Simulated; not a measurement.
# Te3As2 (100): surface energy and levels

The task, for Te3As2: compute energy, relaxation and work function or band edges of the (100) face.

Computed with an electronic-structure code (DFT PBEsol, scalar-relativistic, plane waves, PAW, unless a step's input says otherwise).

1 further run of the same task is left out (set aside as unsound or not needed).

## (1) Starting point

Symmetry: C2/m, No. 12, monoclinic system. The conventional cell has a = 14.142 Å, b = 4.025 Å, c = 9.742 Å, α = 90.00°, β = 96.13°, γ = 90.00°. Te (site symmetry m) has 3 As at 2.76 to 2.92 Å in its first shell of neighbours. Te (site symmetry m) has 3 As at 2.67 to 2.94 Å in its first shell of neighbours. Around Te (site symmetry m) lie 3 As at 2.78 to 2.81 Å. Around As (site symmetry m) lie 6 Te at 2.78 to 2.94 Å. As (site symmetry m) has 3 Te at 2.67 to 2.76 Å in its first shell of neighbours.

Coordinates:

```cif
data_structure
_symmetry_space_group_name_H-M 'C2/m'
_symmetry_Int_Tables_number 12
_cell_length_a 14.1424
_cell_length_b 4.0254
_cell_length_c 9.7420
_cell_angle_alpha 90.000
_cell_angle_beta 96.134
_cell_angle_gamma 90.000
_cell_volume 551.43
loop_
_atom_site_label
_atom_site_type_symbol
_atom_site_symmetry_multiplicity
_atom_site_Wyckoff_symbol
_atom_site_fract_x
_atom_site_fract_y
_atom_site_fract_z
_atom_site_occupancy
Te1 Te 4 i 0.52938 0.50000 0.28551 1
Te2 Te 4 i 0.78165 0.00000 0.34071 1
Te3 Te 4 i 0.87661 0.50000 0.03810 1
As1 As 4 i 0.70048 0.50000 0.14151 1
As2 As 4 i 0.61544 0.00000 0.44782 1
```

It is the result of an earlier relaxation at this level (volume 27.57 Å³/atom; gap on the mesh: 0.25 eV).

Bulk energy on matching settings, from an earlier run: -6066.1314 eV/atom.

## (2) The (100) slab

Miller indices refer to the conventional cell of the relaxed bulk, C2/m (No. 12): a = 14.142 Å, b = 4.025 Å, c = 9.742 Å, α = 90.00°, β = 96.13°, γ = 90.00°.

The slab is a (100) slab, 10.8 Å thick as cut, with 15 Å of vacuum; its outer planes are TeAs (top) and TeAs (bottom).

The slab as cut. Layers, bottom to top:

| plane | atoms per cell | height over the lowest (Å) |
| --- | --- | --- |
| 1 | TeAs | 0.00 |
| 2 | TeAs | 1.27 |
| 3 | TeAs | 2.41 |
| 4 | TeAs | 3.67 |
| 5 | Te | 4.94 |
| 6 | Te | 5.76 |
| 7 | TeAs | 7.03 |
| 8 | TeAs | 8.30 |
| 9 | TeAs | 9.44 |
| 10 | TeAs | 10.70 |

## (3) Single point on the unrelaxed (100) slab

A dipole layer in the vacuum cancels the field that periodic copies would set up if the slab's two faces differ.

The input, input.yaml:

```yaml
crystal:
  lattice:
    - [4.0254339195, 0.0, 0.0]
    - [0.0, 9.7419991939, 0.0]
    - [0.0, 0.0, 25.8147979663]
  atoms:
    - { symbol: As, position: [0.5, 0.4299089692, 0.2905310361] }
    - { symbol: Te, position: [0.5, 0.9427575932, 0.2948605843] }
    - { symbol: As, position: [0.0, 0.1104152716, 0.336851647] }
    - { symbol: Te, position: [0.0, 0.6254159214, 0.346582495] }
    - { symbol: Te, position: [0.5, 0.2970231229, 0.3810652738] }
    - { symbol: As, position: [0.5, 0.8120237726, 0.3907961218] }
    - { symbol: Te, position: [0.0, 0.979681451, 0.4327871845] }
    - { symbol: As, position: [0.0, 0.492530075, 0.4371167327] }
    - { symbol: Te, position: [0.5, 0.6414817435, 0.4839968737] }
    - { symbol: Te, position: [0.5, 0.2033963449, 0.5160031263] }
    - { symbol: As, position: [0.0, 0.3523480134, 0.5628832673] }
    - { symbol: Te, position: [0.0, 0.8651966374, 0.5672128155] }
    - { symbol: As, position: [0.5, 0.0328543159, 0.6092038782] }
    - { symbol: Te, position: [0.5, 0.5478549656, 0.6189347262] }
    - { symbol: Te, position: [0.0, 0.2194621671, 0.653417505] }
    - { symbol: As, position: [0.0, 0.7344628168, 0.663148353] }
    - { symbol: Te, position: [0.5, 0.9021204953, 0.7051394157] }
    - { symbol: As, position: [0.5, 0.4149691192, 0.7094689639] }
basis:
  ecutwfc: 420
kpoints:
  mp_grid: { grid: [9, 4, 1] }
hamiltonian:
  xc: pbesol
scf:
  occupations: { method: gaussian, width: 0.05 }
output:
  forces: true
  stress: true
  eigenvalues: true
  write_density: true
  write_potential: true
  elf: true
  volumetric_format: npy
efield:
  axis: 3
  dipole_correction: true
  ramp_width: 0.04
```

On the command line:

```
$ dft run input.yaml --threads 2 --pin off --max-ram 5120MiB --backend cpu --events-out ev --progress --plain --runs-dir out
```

The log of the run (excerpt; [...] marks lines left out):

```text
Warning: RAYON_NUM_THREADS=2 ignored (pool sized by the plan → 2); use --threads N
[...]
Pseudopotentials: kind: paw
Pseudopotential: As, paw, valence charge 15, recommended cutoff 420 eV (normal), As.paw
Pseudopotential: Te, paw, valence charge 16, recommended cutoff 420 eV (normal), Te.paw
Functional definition: PBEsol
[...]
Crystal: 18 atoms, lattice volume = 1012.347 Å³
Basis set: ecut = 420 eV, 19843 PW (Γ), exchange–correlation on 54×144×360 points (8 copies of the dense FFT grid, shifted against one another)
Bands: 168, of which v1, the nominal top of the filled ones, is band 140 counted from 1 (139 counted from 0)
Symmetry: 2 space group operations
k-points: 15 of 36 (time reversal used)
[...]
WARN: The output density's exchange-correlation potential varies sharply where the density is thin. Do not read a vacuum level from v_tot or v_xc, or from such a field of the output density. On a cell that repeats whose density bears no net charge and no dipole along the vacuum's axis use [...]
Dipole field:    D = 0.000010 V/Å  (p = 0.000057 e·Å, saw-weighted, corrected)
Work function:   Φ+ = 4.4551 eV   Φ− = 4.4553 eV
Levels:          The Fermi level and band energies are counted from a zero that moves with the ramp; work functions are not
[...]
--- Forces (eV/Å), atoms counted from 1 ---
  atom   1  As     0.00000000    -0.10339532     1.31210256
  atom   2  Te     0.00000000     0.01082333     0.21223512
  atom   3  As     0.00000000    -0.06311572     0.11416799
  atom   4  Te     0.00000000    -0.23992688    -0.41797340
  atom   5  Te     0.00000000     0.45255846    -0.58111543
  atom   6  As     0.00000000    -0.29620165    -0.32427202
  atom   7  Te     0.00000000     0.34209937     0.00398429
  atom   8  As     0.00000000    -0.27189681    -0.14657950
[...]
--- Stress (GPa, compression-positive) ---
       -0.581198       0.000000       0.000000
        0.000000      -0.541197       0.289839
        0.000000       0.289839      -1.325095
  P = ⅓ Tr σ = -0.8158 GPa (-8.158 kbar)
--- Band table (eV; the first three rows and the last of 15) ---
[...]
```

Run time: 1.7 min. Hardware: 2 threads of Intel Xeon 6975P-C (Granite Rapids), shared host; peak memory 3.1 GiB.

Read from this run: work function 4.46 eV.

Density in a lattice plane of the grid's cell (edges 9.74 and 25.81 Å, at 0.500 of the third edge), which holds As and Te.

Ten even steps from ' ' (0.00 e/Å³) to '@' (18.40 e/Å³):
```
                    
                    
                    
                    
                    
        @@        %%
                    
++        ....      
                    
    ==      ::..    
                    
      --        @@  
                    
::      **        ==
                    
                    
                    
                    
                    
                    
```
Columns run along the first of these edges and rows up along the second, over one cell in 10 and 20 even steps from the bottom left corner. Atoms in the plane (fractional): As at (0.43, 0.29), Te at (0.94, 0.29), Te at (0.30, 0.38), As at (0.81, 0.39), Te at (0.64, 0.48), Te at (0.20, 0.52), As at (0.03, 0.61), Te at (0.55, 0.62), Te at (0.90, 0.71), As at (0.41, 0.71).

ELF in the same plane.

Ten even steps from ' ' (0.00) to '@' (0.79):
```
                    
                    
                    
::      ....    ..--
@@::  ##@@@@::  %%%%
**..  %%::##....**  
##++....++++++::::**
--%%..  ++====++  ==
::##++++  ..::::  ..
..##  ##..##--==++  
....--::  --++##==..
..  ##..##    ##--##
==..**==##::..::**##
::++  **--##--  %%  
@@==  ##@@@@::  %%@@
::      ..      ..--
                    
                    
                    
                    
```
Columns run along the first of these edges and rows up along the second, over one cell in 10 and 20 even steps from the bottom left corner. Atoms in the plane (fractional): As at (0.43, 0.29), Te at (0.94, 0.29), Te at (0.30, 0.38), As at (0.81, 0.39), Te at (0.64, 0.48), Te at (0.20, 0.52), As at (0.03, 0.61), Te at (0.55, 0.62), Te at (0.90, 0.71), As at (0.41, 0.71).

Both are smooth fields of the valence electrons: close to the nuclei they are not physical.

The highest ELF values outside the cores: 0.81 beside Te, off the lines to its neighbours, 1.4 Å from Te; 0.80 beside As, off the lines to its neighbours, 1.3 Å from As; 0.71 on the As–Te line, 1.3 Å from As.

(Part 1 of 4 ends here.)
